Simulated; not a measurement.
# BIr (P-6m2): convergence with wavefunction cutoff

Aim: find how far wavefunction cutoff must go before the results for BIr settle, at r2SCAN. This setting moves, with any that are tied to it; all else stays.

Everything below comes from runs of the program. Logs are shortened: lines on timing, memory, paths and dates and some standing lists are left out, and cuts for length are marked.

**1. The structure**

The structure is hexagonal, space group P-6m2 (No. 187). Conventional cell: a = 3.042 Å, b = 3.042 Å, c = 2.703 Å, α = 90.00°, β = 90.00°, γ = 120.00°. Around Ir (site symmetry -6m2) lie 6 B at 2.22 Å. B (site symmetry -6m2) has 6 Ir at 2.22 Å as nearest neighbours.

The cell comes from a database or a generator and needn't be the stable form of this composition.

**2. With wavefunction cutoff 400 eV**

Contents of input.yaml:

```yaml
crystal:
  lattice:
    - [3.0421080792, 0.0, 0.0]
    - [-1.5210540396, 2.6345428776, 0.0]
    - [0.0, 0.0, 2.70297231]
  atoms:
    - { symbol: Ir, position: [0.6666666667, 0.3333333333, 0.0] }
    - { symbol: B, position: [0.0, 0.0, 0.5] }
hamiltonian:
  xc: r2scan
  pseudopotentials: { kind: paw, level: accurate }
kpoints:
  mp_grid: { grid: [8, 8, 8] }
scf:
  occupations: { method: fermi_dirac, width: 0.1 }
output:
  forces: true
  stress: true
  eigenvalues: true
basis:
  ecutwfc: "400 eV"
```

Potentials or basis: built-in PAW earlier set.

Command:

```sh
$ dft run input.yaml --threads 2 --pin off --max-ram 5632MiB --backend cpu --events-out ev --progress --plain --runs-dir out
```

The log of the run:

```text
Warning: basis.ecutwfc = 400 eV is below the records' recommended 820 eV, and the density's cutoff is lower with it unless basis.ecutrho_ratio is high enough to keep the records' density cutoff: compare with a run at a higher cutoff
Warning: RAYON_NUM_THREADS=2 ignored (pool sized by the plan → 2); use --threads N
Ir: no accurate dataset and no `high` cutoffs over those recommended for this run, though `hamiltonian.pseudopotentials.level` is `accurate`: for each of these the run reads a file's first dataset; to run at a higher cutoff, type a higher `basis.ecutwfc`
Engine: dft, aarch64-unknown-linux-gnu
Pseudopotentials: kind: paw, level: accurate
Pseudopotential: Ir, paw, valence charge 31, recommended cutoff 820 eV (meta_gga), Ir.paw
Pseudopotential: B, paw, valence charge 3, recommended cutoff 760 eV (high), B.paw
Functional definition: r2SCAN
  parameter k0 = 0.174
  parameter k1 = 0.065
  parameter a1 = 4.9479
  exchange = r2scan_x(k0 = k0, k1 = k1, a1 = a1)
  correlation = r2scan_c
Crystal: 2 atoms, lattice volume = 21.663 Å³
Basis set: ecut = 400 eV, 393 PW (Γ), exchange–correlation on 80×80×72 points (64 copies of the dense FFT grid, shifted against one another)
Bands: 21, of which v1, the nominal top of the filled ones, is band 17 counted from 1 (16 counted from 0)
Symmetry: 12 space group operations
Space group: P-6m2 (ITA 187), of the structure as read, at distance tolerance 2.8e-5 Å
k-points: 50 of 512 (time reversal used)
Non-local potential: Ir, projectors of the file, l = 0: 3, l = 1: 2, l = 2: 2, l = 3: 3
Non-local potential: B, projectors of the file, l = 0: 3, l = 1: 2
PAW form: soft (Blöchl's): semilocal exchange-correlation on the pseudo side does not see the compensation charge
PAW frozen core: Ir, regenerated for the run's functional (the file was generated under x = pbe(κ = 0.804, μ = 0.2195149727645171), c = pbe(β = 0.06672455060314922))
PAW frozen core: B, regenerated for the run's functional (the file was generated under x = pbe(κ = 0.804, μ = 0.2195149727645171), c = pbe(β = 0.06672455060314922))
PAW one-centre angular grid: Ir, 974 points (default); XC on 219 of its mesh's 555 points in the sphere
PAW one-centre angular grid: B, 302 points (default); XC on 160 Gauss nodes
Initial density: superposition of atomic densities (chi_scale 0.1, normalization cell, long waves kept (reshape's long-wave potential 0.00 eV rms))
Initial wavefunctions: pseudopotential atomic-orbital guess
Functional: x = r2scan, c = r2scan; τ floored in thin density (d = 2e-4 eV/Å³)
iter 1 solved again at ethr=2.44e-3 eV; its pass at ethr=3.10e-3 eV (dr2=8.28e-1 eV) is discarded
SCF iter   1: F=—  HF=-21692.333563 eV  |F-HF|=—  |Δ(HF+E_count)|=         —  Δρ=6.17e-2  dr2=8.30e-1  dr2_τ=2.37e-1  ethr=2.44e-3  ⟨swp⟩=1.3  Hψ=7985  notcnv=0
preconditioner: auto → none  [metal: Δε(μ)=0.100 eV  Ē_g=11.077 eV  σ=0.100 eV  W_gap=0.24  n_scr=8 (ndim 8)  ℏωp=27.6 eV  f_vac=0.000  D(μ)=1.13/eV (n_scr^D=8)  sad-step TF]
SCF iter   2: F=—  HF=-21692.288797 eV  |F-HF|=—  |Δ(HF+E_count)|=   4.48e-2  Δρ=2.91e-2  dr2=1.36e-1  dr2_τ=5.82e-2  ethr=2.44e-3  ⟨swp⟩=3.3  Hψ=2157  notcnv=0
SCF iter   3: F=—  HF=-21692.297986 eV  |F-HF|=—  |Δ(HF+E_count)|=   9.19e-3  Δρ=1.08e-2  dr2=2.05e-2  dr2_τ=7.17e-3  ethr=4.01e-4  ⟨swp⟩=2.8  Hψ=2409  notcnv=0
SCF iter   4: F=—  HF=-21692.298155 eV  |F-HF|=—  |Δ(HF+E_count)|=   1.70e-4  Δρ=1.33e-3  dr2=1.46e-4  dr2_τ=1.45e-4  ethr=6.02e-5  ⟨swp⟩=2.0  Hψ=1743  notcnv=0
SCF iter   5: F=—  HF=-21692.298371 eV  |F-HF|=—  |Δ(HF+E_count)|=   2.16e-4  Δρ=2.81e-4  dr2=1.49e-5  dr2_τ=8.04e-6  ethr=4.29e-7  ⟨swp⟩=2.4  Hψ=2033  notcnv=0
SCF iter   6: F=—  HF=-21692.298383 eV  |F-HF|=—  |Δ(HF+E_count)|=   1.16e-5  Δρ=2.48e-4  dr2=1.57e-5  dr2_τ=7.08e-6  ethr=4.40e-8  ⟨swp⟩=2.1  Hψ=1916  notcnv=0
SCF iter   7: F=—  HF=-21692.298378 eV  |F-HF|=—  |Δ(HF+E_count)|=   5.22e-6  Δρ=4.81e-5  dr2=5.13e-7  dr2_τ=2.77e-8  ethr=4.40e-8  ⟨swp⟩=2.8  Hψ=1958  notcnv=0
SCF iter   8: F=-21692.298378 eV  HF=-21692.298378 eV  |F-HF|=5.05e-9  |Δ(HF+E_count)|=   2.04e-7  Δρ=5.54e-6  dr2=7.11e-9  dr2_τ=3.60e-10  ethr=2.94e-10  ⟨swp⟩=8.0  Hψ=6128  notcnv=0
SCF 1 converged in 8 iterations: F = -21692.298378 eV  dr2 = 7.11e-9
SCF converged after 8 iterations
Free energy (F): -21692.298378 eV
Harris-Foulkes:  -21692.298378 eV  (|F-HF|=5.05e-9)
Internal energy: -21692.264511 eV  (E = F + TS)
E sigma→0 (E₀):  -21692.281444 eV
Entropy (-TS):   -0.033866 eV (-16.933 meV/atom)
Fermi energy:    23.331832 eV
--- Per-component energies (eV) ---
  E_band       = -588.785383
  E_kinetic    = 924.007018
  E_local      = -12852.621913  (includes V_loc(G=0)·N_el)
  E_nonlocal   = 1663.972536
  E_hartree    = 4410.787873
  E_xc         = -355.009017
  E_vxc        = -473.814690  (∫ρ·V_xc dr)
  E_paw        = -7986.785074  (= ΣΔE_a)
  E_vpaw       = 1297.176887  (= ΣTr[D̂ρ^β])
  E_aug_tail   = -0.000069  (compensation charges beyond the density's cutoff)
  E_vtau       = 30.912257  (kinetic-family band-sum trace: ∫τ·v_τ [+ j·A + Jᵃ·Aᵃ] dr)
  E_ewald      = -7495.034084
  E_core_change = -1.581780  (= ΣΔE_core)
  E_smearing   = -0.033866  (= −TS)
  E_closure    = 0.000000  (closes the sum)
  Σ components = -21692.298378   (vs F -21692.298378, Δ=0.00e0)
--- Forces (eV/Å), atoms counted from 1 ---
  atom   1  Ir     0.00000000     0.00000000    -0.00000000
  atom   2  B      0.00000000     0.00000000    -0.00000000
  max |Σ_I F_I| component: 1.16e-16 eV/Å
--- Stress (GPa, compression-positive) ---
       -2.521722       0.000000       0.000000
        0.000000      -2.521722      -0.000000
        0.000000      -0.000000       0.797010
  P = ⅓ Tr σ = -1.4155 GPa (-14.155 kbar)
--- Band table (eV; the first three rows and the last of 50) ---
  k-point 0: bands = ["-71.8176", "-35.2905", "-35.2363", "-35.2363", "-35.1998", "-35.1998", "-35.1428", "-35.0337", "-27.9451", "-27.8278", "-27.8278", "9.3784", "16.7015", "17.9969", "17.9969", "22.1526", "22.1526", "26.2784", "29.3857", "29.3857", "32.0165"]
  k-point 1: bands = ["-71.8135", "-35.2858", "-35.2410", "-35.2410", "-35.2006", "-35.2006", "-35.1424", "-35.0321", "-28.0210", "-27.8204", "-27.8204", "9.7882", "16.9207", "18.1598", "18.1598", "21.4810", "21.4810", "25.4846", "29.7256", "29.7256", "32.1694"]
  k-point 2: bands = ["-71.8035", "-35.2855", "-35.2265", "-35.2265", "-35.1851", "-35.1851", "-35.1359", "-35.0285", "-28.1973", "-27.8014", "-27.8014", "10.9196", "17.1306", "18.5606", "18.5606", "20.2881", "20.2881", "24.3736", "29.5905", "29.5905", "32.6065"]
  k-point 49: bands = ["-71.7793", "-35.2691", "-35.2647", "-35.2274", "-35.1921", "-35.1891", "-35.1546", "-35.1303", "-28.4043", "-27.9473", "-27.8918", "13.8592", "15.4016", "16.6743", "20.3049", "21.4966", "23.3505", "26.4021", "28.5341", "29.6167", "31.3319"]
```

Wall time 2.5 s (2 threads of Arm Neoverse V2, shared host); peak memory 0.29 GiB.

Results:

```yaml
Free_energy: -21692.2984 eV
Pressure: -1.4 GPa
Band_gap_on_the_k_mesh: none (metal or under the smearing width)
```

**3. With wavefunction cutoff 500 eV**

Changes to input.yaml since step 2:

```diff
@@ -20,2 +20,2 @@
 basis:
-  ecutwfc: "400 eV"
+  ecutwfc: "500 eV"
```

Potentials or basis: built-in PAW earlier set.

Command:

```sh
$ dft run input.yaml --threads 2 --pin off --max-ram 5632MiB --backend cpu --events-out ev --progress --plain --runs-dir out
```

Run time: 3 s. Hardware: 2 threads of Arm Neoverse V2, shared host; peak memory 0.33 GiB.

Results:

* Free energy: -21693.6493 eV
* Pressure: -1.5 GPa
* Band gap on the k mesh: none (metal or under the smearing width)

**4. With wavefunction cutoff 600 eV**

Changes to input.yaml since step 3:

```diff
@@ -20,2 +20,2 @@
 basis:
-  ecutwfc: "500 eV"
+  ecutwfc: "600 eV"
```

Command:

```sh
$ dft run input.yaml --threads 2 --pin off --max-ram 5632MiB --backend cpu --events-out ev --progress --plain --runs-dir out
```

Wall time 4.7 s (2 threads of Arm Neoverse V2, shared host); peak memory 0.36 GiB.

What came out:

```
Free energy            : -21693.6940 eV
Pressure               : -1.6 GPa
Band gap on the k mesh : none (metal or under the smearing width)
```

**5. With wavefunction cutoff 700 eV**

Changes to input.yaml since step 4:

```diff
@@ -20,2 +20,2 @@
 basis:
-  ecutwfc: "600 eV"
+  ecutwfc: "700 eV"
```

Command:

```sh
$ dft run input.yaml --threads 2 --pin off --max-ram 5632MiB --backend cpu --events-out ev --progress --plain --runs-dir out
```

Wall time 4.8 s (2 threads of Arm Neoverse V2, shared host); peak memory 0.39 GiB.

What came out:

* Free energy: -21693.6994 eV
* Pressure: -1.6 GPa
* Band gap on the k mesh: none (metal or under the smearing width)

**6. With wavefunction cutoff 850 eV**

Changes to input.yaml since step 5:

```diff
@@ -20,2 +20,2 @@
 basis:
-  ecutwfc: "700 eV"
+  ecutwfc: "850 eV"
```

Potentials or basis: built-in PAW earlier set.

Command:

```sh
$ dft run input.yaml --threads 2 --pin off --max-ram 5632MiB --backend cpu --events-out ev --progress --plain --runs-dir out
```

Wall time 7.9 s (2 threads of Arm Neoverse V2, shared host); peak memory 0.44 GiB.

The run converged. Its results:

```yaml
Free_energy: -21693.7027 eV
Pressure: -1.6 GPa
Band_gap_on_the_k_mesh: none (metal or under the smearing width)
```

**7. With wavefunction cutoff 1000 eV**

Changes to input.yaml since step 6:

```diff
@@ -20,2 +20,2 @@
 basis:
-  ecutwfc: "850 eV"
+  ecutwfc: "1000 eV"
```

Command:

```sh
$ dft run input.yaml --threads 2 --pin off --max-ram 5632MiB --backend cpu --events-out ev --progress --plain --runs-dir out
```

Wall time 7.6 s (2 threads of Arm Neoverse V2, shared host); peak memory 0.47 GiB.

Results (log left out):

```
Free energy            : -21693.7038 eV
Pressure               : -1.6 GPa
Band gap on the k mesh : none (metal or under the smearing width)
```

**8. With wavefunction cutoff 1200 eV**

Changes to input.yaml since step 7:

```diff
@@ -20,2 +20,2 @@
 basis:
-  ecutwfc: "1000 eV"
+  ecutwfc: "1200 eV"
```

Command:

```sh
$ dft run input.yaml --threads 2 --pin off --max-ram 5632MiB --backend cpu --events-out ev --progress --plain --runs-dir out
```

Wall time 9.3 s (2 threads of Arm Neoverse V2, shared host); peak memory 0.54 GiB.

Results (log left out):

| Quantity | Value |
| --- | --- |
| Free energy | -21693.7047 eV |
| Pressure | -1.6 GPa |
| Band gap on the k mesh | none (metal or under the smearing width) |

**9. With wavefunction cutoff 1400 eV**

Changes to input.yaml since step 8:

```diff
@@ -20,2 +20,2 @@
 basis:
-  ecutwfc: "1200 eV"
+  ecutwfc: "1400 eV"
```

Potentials or basis: built-in PAW earlier set.

Command:

```sh
$ dft run input.yaml --threads 2 --pin off --max-ram 5632MiB --backend cpu --events-out ev --progress --plain --runs-dir out
```

Run time: 14 s. Hardware: 2 threads of Arm Neoverse V2, shared host; peak memory 0.63 GiB.

The run converged. Its results:

* Free energy: -21693.7054 eV
* Pressure: -1.6 GPa
* Band gap on the k mesh: none (metal or under the smearing width)

**10. With wavefunction cutoff 1700 eV**

Changes to input.yaml since step 9:

```diff
@@ -20,2 +20,2 @@
 basis:
-  ecutwfc: "1400 eV"
+  ecutwfc: "1700 eV"
```

Command:

```sh
$ dft run input.yaml --threads 2 --pin off --max-ram 5632MiB --backend cpu --events-out ev --progress --plain --runs-dir out
```

Run time: 13 s. Hardware: 2 threads of Arm Neoverse V2, shared host; peak memory 0.69 GiB.

The run converged. Its results:

```
Free energy            : -21693.7058 eV
Pressure               : -1.6 GPa
Band gap on the k mesh : none (metal or under the smearing width)
```

**11. The series at a glance**

| wavefunction cutoff | energy less the tightest run, at zero smearing (meV/atom) | pressure (GPa) | SCF cycles | CPU time (s) | peak memory (GiB) |
| --- | --- | --- | --- | --- | --- |
| 400 eV | 703.71 | -1.42 | 8 | 4.8 | 0.29 |
| 500 eV | 28.20 | -1.52 | 7 | 5.8 | 0.33 |
| 600 eV | 5.90 | -1.61 | 7 | 9.1 | 0.36 |
| 700 eV | 3.17 | -1.63 | 8 | 9.3 | 0.39 |
| 850 eV | 1.54 | -1.64 | 8 | 16 | 0.44 |
| 1000 eV | 0.97 | -1.65 | 7 | 15 | 0.47 |
| 1200 eV | 0.52 | -1.65 | 7 | 18 | 0.54 |
| 1400 eV | 0.18 | -1.64 | 8 | 28 | 0.63 |
| 1700 eV | 0.00 | -1.64 | 7 | 25 | 0.69 |

Against the tightest run, the energy stays within 1 meV/atom from 1000 eV on; the pressure stays within 0.1 GPa from 600 eV on. The tightest run that finished is the yardstick and may itself not be fully converged.

Caveats: the PAW data sets come from PBE, with cores solved anew for the run's functional, which leaves a small shift of forces and pressure.
